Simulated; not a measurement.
# K: a listed cell, distorted in several ways, part 2 of 2

How do energy, forces, pressure and gap of K change under moves of single atoms, random distortions, further strains and shifts, swapped elements, other functionals? Each case is one self-consistent run.

DFT PBE, scalar-relativistic, plane waves, PAW. The steps go on from the part before.

## 7. A distortion that keeps the symmetry

Against the listed cell: strain xx, yy, zz, yz, xz, xy = -1.4, -1.4, +0.1, +0.0, +0.0, +0.0 %.

The input, input.yaml:

```yaml
crystal:
  lattice:
    - [4.6980084262, 0.0, 0.0]
    - [-2.3490042131, 4.0685946442, 0.0]
    - [0.0, 0.0, 7.8415596776]
  atoms:
    - { symbol: K, position: [0.33333333, 0.66666667, 0.25] }
    - { symbol: K, position: [0.66666667, 0.33333333, 0.75] }
basis:
  ecutwfc: 420
kpoints:
  mp_grid: { grid: [12, 12, 6] }
hamiltonian:
  xc: pbe
scf:
  occupations: { method: gaussian, width: 0.1 }
output:
  forces: true
  stress: true
  eigenvalues: true
```

The run is started by

```
$ dft run input.yaml --threads 1 --pin off --max-ram 1331MiB --backend cpu --events-out ev --progress --plain --runs-dir out
```

The program printed, cut to the lines that bear on the results:

```text
Warning: RAYON_NUM_THREADS=1 ignored (pool sized by the plan → 1); use --threads N
[...]
Pseudopotentials: kind: paw
Pseudopotential: K, paw, valence charge 9, recommended cutoff 420 eV (normal), K.paw
Functional definition: PBE
[...]
Crystal: 2 atoms, lattice volume = 149.886 Å³
Basis set: ecut = 420 eV, 2949 PW (Γ), exchange–correlation on 64×64×108 points (8 copies of the dense FFT grid, shifted against one another)
Bands: 13, of which v1, the nominal top of the filled ones, is band 9 counted from 1 (8 counted from 0)
Symmetry: 24 space group operations
Space group: P63/mmc (ITA 194), of the structure as read, at distance tolerance 5.3e-5 Å
k-points: 76 of 864
[...]
SCF iter   1: F=—  HF=-3075.573316 eV  |F-HF|=—  |Δ(HF+E_count)|=         —  Δρ=3.28e-4  dr2=1.93e-4  ethr=1.77e-3  ⟨swp⟩=6.4  Hψ=6548  notcnv=0
[...]
SCF iter   6: F=-3075.572703 eV  HF=-3075.572703 eV  |F-HF|=3.86e-9  |Δ(HF+E_count)|=   6.61e-8  Δρ=5.56e-6  dr2=5.17e-8  ethr=5.56e-10  ⟨swp⟩=3.4  Hψ=4458  notcnv=0
[...]
SCF converged after 6 iterations
Free energy (F): -3075.572703 eV
[...]
E sigma→0 (E₀):  -3075.568955 eV
Entropy (-TS):   -0.007495 eV (-3.748 meV/atom)
Fermi energy:    1.668637 eV
[...]
--- Forces (eV/Å), atoms counted from 1 ---
  atom   1  K      0.00000000     0.00000000     0.00000000
  atom   2  K      0.00000000    -0.00000000     0.00000000
[...]
--- Stress (GPa, compression-positive) ---
       -0.004498       0.000000       0.000000
        0.000000      -0.004498       0.000000
        0.000000       0.000000      -0.122843
  P = ⅓ Tr σ = -0.0439 GPa (-0.439 kbar)
--- Band table (eV; the first three rows and the last of 76) ---
  k-point 0: bands = ["-30.4499", "-30.4468", "-13.9609", "-13.9100", "-13.9100", "-13.9024", "-13.9024", "-13.9024", "-0.4456", "1.9397", "2.1621", "5.7314", "5.7824"]
[...]
```

Wall time 13 s (1 thread of an x86-64 CPU, shared host); peak memory 0.44 GiB.

## 8. A single atom displaced

What differs from the listed cell: atom 1 (K) moved by 0.04 Å.

The input, input.yaml:

```yaml
crystal:
  lattice:
    - [4.7623960204, 0.0, 0.0]
    - [-2.3811980102, 4.1243559365, 0.0]
    - [0.0, 0.0, 7.82997132]
  atoms:
    - { symbol: K, position: [0.3340629052, 0.6722917907, 0.2547586381] }
    - { symbol: K, position: [0.66666667, 0.33333333, 0.75] }
basis:
  ecutwfc: 420
kpoints:
  mp_grid: { grid: [9, 9, 6] }
hamiltonian:
  xc: pbe
scf:
  occupations: { method: gaussian, width: 0.1 }
output:
  forces: true
  stress: true
  eigenvalues: true
  write_density: true
  write_potential: true
  elf: true
  volumetric_format: npy
```

The run is started by

```
$ dft run input.yaml --threads 1 --pin off --max-ram 1331MiB --backend cpu --events-out ev --progress --plain --runs-dir out
```

The program printed, cut to the lines that bear on the results:

```text
Warning: RAYON_NUM_THREADS=1 ignored (pool sized by the plan → 1); use --threads N
[...]
[... 3 set-up lines as earlier in the session ...]
[...]
Crystal: 2 atoms, lattice volume = 153.795 Å³
Basis set: ecut = 420 eV, 3009 PW (Γ), exchange–correlation on 64×64×108 points (8 copies of the dense FFT grid, shifted against one another)
Bands: 13, of which v1, the nominal top of the filled ones, is band 9 counted from 1 (8 counted from 0)
[... 2 set-up lines as earlier in the session ...]
k-points: 244 of 486
[...]
SCF iter   1: F=—  HF=-3075.569232 eV  |F-HF|=—  |Δ(HF+E_count)|=         —  Δρ=3.47e-4  dr2=2.36e-4  ethr=1.77e-3  ⟨swp⟩=6.3  Hψ=20984  notcnv=0
[...]
SCF iter   6: F=-3075.568720 eV  HF=-3075.568720 eV  |F-HF|=9.10e-10  |Δ(HF+E_count)|=   3.75e-7  Δρ=6.01e-6  dr2=5.10e-8  ethr=5.56e-10  ⟨swp⟩=6.9  Hψ=20376  notcnv=0
[...]
SCF converged after 6 iterations
Free energy (F): -3075.568720 eV
[...]
E sigma→0 (E₀):  -3075.563786 eV
Entropy (-TS):   -0.009868 eV (-4.934 meV/atom)
Fermi energy:    1.603431 eV
[...]
--- Forces (eV/Å), atoms counted from 1 ---
  atom   1  K      0.00061831    -0.00151314    -0.01257175
  atom   2  K     -0.00061831     0.00151314     0.01257175
[...]
--- Stress (GPa, compression-positive) ---
       -0.153172       0.002390      -0.000123
        0.002390      -0.142138       0.000301
       -0.000123       0.000301      -0.083094
  P = ⅓ Tr σ = -0.1261 GPa (-1.261 kbar)
--- Band table (eV; the first three rows and the last of 244) ---
  k-point 0: bands = ["-30.5672", "-30.5643", "-14.0764", "-14.0294", "-14.0288", "-14.0214", "-14.0214", "-14.0208", "-0.5112", "1.8824", "2.0974", "5.6227", "5.6322"]
[...]
```

It took 56 s on 1 thread of an x86-64 CPU, shared host; peak memory 0.66 GiB.

Density in a lattice plane of the grid's cell (edges 4.76 and 7.83 Å, at 0.333 of the third edge), which holds K.

Ten even steps from ' ' (0.01 e/Å³) to '@' (4.17 e/Å³):
```
                            
                            
                ..::::..    
              ..++%%%%==..  
              ::%%@@@@**..  
              ..++%%%%==..  
                ..::::..    
                            
                            
                            
                            
                            
                            
                            
                            
                            
                            
                            
                            
                            
```
Columns run along the first of these edges and rows up along the second, over one cell in 14 and 20 even steps from the bottom left corner. Atoms in the plane (fractional): K at (0.67, 0.75).

ELF in the same plane.

Ten even steps from '0' (0.03) to '9' (0.88):
```
24554100000000
03442000244200
01330016999840
00220049999982
00210059967983
00220049999982
01330016999840
03542000244200
24554200000000
44444431000123
21112344444443
00000124566531
00000013566420
00000002455310
00000001455310
00000002455410
00000013565420
00000124565542
32112344444444
44444421000123
```
Columns run along the first of these edges and rows up along the second, over one cell in 14 and 20 even steps from the bottom left corner. Atoms in the plane (fractional): K at (0.67, 0.75).

Both are smooth fields of the valence electrons: close to the nuclei they are not physical.

## 9. A change within the space group

Against the listed cell: strain xx, yy, zz, yz, xz, xy = +2.7, +2.7, +4.2, +0.0, +0.0, +0.0 %.

The input, input.yaml:

```yaml
crystal:
  lattice:
    - [4.8893138743, 0.0, 0.0]
    - [-2.4446569372, 4.2342700222, 0.0]
    - [0.0, 0.0, 8.1560896255]
  atoms:
    - { symbol: K, position: [0.33333333, 0.66666667, 0.25] }
    - { symbol: K, position: [0.66666667, 0.33333333, 0.75] }
basis:
  ecutwfc: 420
kpoints:
  mp_grid: { grid: [12, 12, 6] }
hamiltonian:
  xc: pbe
scf:
  occupations: { method: gaussian, width: 0.1 }
output:
  forces: true
  stress: true
  eigenvalues: true
```

The run is started by

```
$ dft run input.yaml --threads 1 --pin off --max-ram 1331MiB --backend cpu --events-out ev --progress --plain --runs-dir out
```

The program printed, cut to the lines that bear on the results:

```text
Warning: RAYON_NUM_THREADS=1 ignored (pool sized by the plan → 1); use --threads N
[...]
[... 3 set-up lines as earlier in the session ...]
[...]
Crystal: 2 atoms, lattice volume = 168.853 Å³
Basis set: ecut = 420 eV, 3297 PW (Γ), exchange–correlation on 72×72×120 points (8 copies of the dense FFT grid, shifted against one another)
Bands: 13, of which v1, the nominal top of the filled ones, is band 9 counted from 1 (8 counted from 0)
[... 1 set-up line as earlier in the session ...]
Space group: P63/mmc (ITA 194), of the structure as read, at distance tolerance 5.5e-5 Å
k-points: 76 of 864
[...]
SCF iter   1: F=—  HF=-3075.546731 eV  |F-HF|=—  |Δ(HF+E_count)|=         —  Δρ=3.56e-4  dr2=2.57e-4  ethr=1.77e-3  ⟨swp⟩=6.3  Hψ=6624  notcnv=0
[...]
SCF iter   6: F=-3075.546572 eV  HF=-3075.546572 eV  |F-HF|=5.41e-11  |Δ(HF+E_count)|=   7.01e-8  Δρ=5.28e-6  dr2=3.27e-8  ethr=5.56e-10  ⟨swp⟩=3.7  Hψ=4924  notcnv=0
[...]
SCF converged after 6 iterations
Free energy (F): -3075.546572 eV
[...]
E sigma→0 (E₀):  -3075.542605 eV
Entropy (-TS):   -0.007934 eV (-3.967 meV/atom)
Fermi energy:    1.224819 eV
[...]
--- Forces (eV/Å), atoms counted from 1 ---
  atom   1  K     -0.00000000     0.00000000     0.00000000
  atom   2  K      0.00000000    -0.00000000     0.00000000
[...]
--- Stress (GPa, compression-positive) ---
       -0.335767      -0.000000       0.000000
       -0.000000      -0.335767       0.000000
        0.000000       0.000000      -0.426209
  P = ⅓ Tr σ = -0.3659 GPa (-3.659 kbar)
--- Band table (eV; the first three rows and the last of 76) ---
  k-point 0: bands = ["-30.9780", "-30.9763", "-14.4733", "-14.4411", "-14.4411", "-14.4361", "-14.4361", "-14.4358", "-0.7299", "1.4834", "1.6900", "5.1746", "5.2146"]
[...]
```

Run time: 13 s. Hardware: 1 thread of an x86-64 CPU, shared host; peak memory 0.48 GiB.

## 10. A single atom displaced

What differs from the listed cell: atom 1 (K) moved by 0.23 Å.

The input, input.yaml:

```yaml
crystal:
  lattice:
    - [4.7623960204, 0.0, 0.0]
    - [-2.3811980102, 4.1243559365, 0.0]
    - [0.0, 0.0, 7.82997132]
  atoms:
    - { symbol: K, position: [0.3189177086, 0.6152501572, 0.2567139454] }
    - { symbol: K, position: [0.66666667, 0.33333333, 0.75] }
basis:
  ecutwfc: 420
kpoints:
  mp_grid: { grid: [9, 9, 6] }
hamiltonian:
  xc: pbe
scf:
  occupations: { method: gaussian, width: 0.1 }
output:
  forces: true
  stress: true
  eigenvalues: true
  populations: true
```

The run is started by

```
$ dft run input.yaml --threads 1 --pin off --max-ram 1331MiB --backend cpu --events-out ev --progress --plain --runs-dir out
```

The program printed, cut to the lines that bear on the results:

```text
Warning: RAYON_NUM_THREADS=1 ignored (pool sized by the plan → 1); use --threads N
[...]
[... 3 set-up lines as earlier in the session ...]
[...]
Crystal: 2 atoms, lattice volume = 153.795 Å³
Basis set: ecut = 420 eV, 3009 PW (Γ), exchange–correlation on 64×64×108 points (8 copies of the dense FFT grid, shifted against one another)
Bands: 13, of which v1, the nominal top of the filled ones, is band 9 counted from 1 (8 counted from 0)
[... 2 set-up lines as earlier in the session ...]
k-points: 244 of 486
[...]
SCF iter   1: F=—  HF=-3075.567626 eV  |F-HF|=—  |Δ(HF+E_count)|=         —  Δρ=3.57e-4  dr2=2.72e-4  ethr=1.77e-3  ⟨swp⟩=6.3  Hψ=20952  notcnv=0
[...]
SCF iter   6: F=-3075.567088 eV  HF=-3075.567088 eV  |F-HF|=3.21e-9  |Δ(HF+E_count)|=   3.44e-7  Δρ=5.29e-6  dr2=4.72e-8  ethr=5.56e-10  ⟨swp⟩=4.1  Hψ=16343  notcnv=0
[...]
SCF converged after 6 iterations
Free energy (F): -3075.567088 eV
[...]
E sigma→0 (E₀):  -3075.562165 eV
Entropy (-TS):   -0.009846 eV (-4.923 meV/atom)
Fermi energy:    1.603738 eV
[...]
--- Forces (eV/Å), atoms counted from 1 ---
  atom   1  K     -0.00443131     0.01165684    -0.01792310
  atom   2  K      0.00443131    -0.01165684     0.01792310
[...]
--- Stress (GPa, compression-positive) ---
       -0.097730      -0.011597       0.001243
       -0.011597      -0.201713      -0.003269
        0.001243      -0.003269      -0.073180
  P = ⅓ Tr σ = -0.1242 GPa (-1.242 kbar)
--- Band table (eV; the first three rows and the last of 244) ---
  k-point 0: bands = ["-30.5681", "-30.5652", "-14.0781", "-14.0323", "-14.0275", "-14.0224", "-14.0222", "-14.0216", "-0.5111", "1.8831", "2.0978", "5.5888", "5.6265"]
[...]
--- Löwdin populations: 2 sites ---
  site symbol       q [e]
     0      K      8.9678
     1      K      8.9678
  spilling = 0.003573 (of n_electrons = 18.000000)
```

Run time: 54 s. Hardware: 1 thread of an x86-64 CPU, shared host; peak memory 0.66 GiB.

Per atom:

| atom | Löwdin electrons |
| --- | --- |
| K1 | 8.97 |
| K2 | 8.97 |

## 11. All points side by side

What follows sums up all 2 parts.

| step | case | energy (meV/atom) | pressure (GPa) | largest force (eV/Å) | gap on the mesh (eV) |
| --- | --- | --- | --- | --- | --- |
| 2 | another functional, on a distorted cell: LDA | n/a | -0.6 | 0.00 | 0.00 |
| 3 | a random distortion, cell strained | +0.0 | 0.0 | 0.09 | 0.00 |
| 5 | one element swapped, cell strained: K → Li | n/a | -3.0 | 0.00 | 0.00 |
| 6 | a random distortion, cell strained | +0.6 | -0.1 | 0.03 | 0.00 |
| 7 | a distortion that keeps the symmetry | -6.2* | 0.0 | 0.00 | 0.00 |
| 8 | a single atom displaced | -3.6* | -0.1 | 0.01 | 0.00 |
| 9 | a change within the space group | +7.0* | -0.4 | 0.00 | 0.00 |
| 10 | a single atom displaced | -2.8* | -0.1 | 0.02 | 0.00 |

Energies are counted from step 3, with the smearing taken to zero; a star marks another k mesh, which can shift energies by itself, so starred rows don't rank against the others. Other atoms or functionals have another zero of energy (n/a). A gap of 0.00 means none on the mesh at this level.

**Reading.** Among the distorted cells of the listed formula and level the largest force, 0.09 eV/Å, comes in step 3, shared by 2 atoms. The distorted cells of the listed formula and level show no gap on the mesh.
